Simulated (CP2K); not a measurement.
## AlAu in CP2K: convergence with k mesh

AlAu:

```
Au Al
1.0
     3.22394    0.00000    0.00000
     0.00000    3.22394    0.00000
     0.00000    0.00000    3.22394
Au Al
1 1
Direct
  0.50391 0.49005 0.49799
  0.98376 0.99681 0.00483
```

The cell comes from a database or a generator and needn't be the stable form of this composition.

The cell isn't the ideal one: atoms moved at random, drawn with an rms of 0.05 Å.

```yaml
Program: CP2K 2026.2
Task: single point
Functional: PBE
Potentials_or_basis: GTH_POTENTIALS Au GTH-PBE-q11, Al GTH-PBE-q3; DZVP-MOLOPT-SR-GTH basis
Density_cutoff: 6123 eV
k_mesh: 2 × 2 × 2
Occupations: fermi-dirac, width 0.0259 eV
Spin: no spin polarisation
```

These are the settings of the first run; the series varies k mesh, with any setting tied to it.

Hardware: 1 thread of Arm Neoverse V2 (shared host).

```csv
k mesh,"energy less the tightest run, at zero smearing (meV/atom)",pressure (GPa),largest force (eV/Å),SCF cycles,CPU time (s),peak memory (GiB)
2 × 2 × 2,-120.31,1.85,0.221,12,13,0.24
3 × 3 × 3,200.42,4.38,0.182,13,14,0.24
4 × 4 × 4,35.16,-0.96,0.145,13,16,0.24
5 × 5 × 5,17.01,3.29,0.147,13,19,0.25
6 × 6 × 6,-17.30,1.47,0.154,13,23,0.25
7 × 7 × 7,-12.97,0.73,0.139,11,25,0.26
8 × 8 × 8,4.92,1.54,0.125,13,36,0.26
10 × 10 × 10,0.00,1.53,0.143,13,59,0.29
```

Against the tightest run, the pressure stays within 0.1 GPa from 8 × 8 × 8 on. Not settled before the last step: the energy (to 1 meV/atom), the largest force (to 0.005 eV/Å). Meshes of other sizes hit other points, so gaps and Fermi surfaces needn't settle smoothly. The tightest run that finished is the yardstick and may itself not be fully converged.

Caveat, for the tightest run too: the basis of atomic orbitals isn't converged, which shifts pressures, moduli and gaps. Spin-orbit coupling is left out, which matters for the levels of Au.
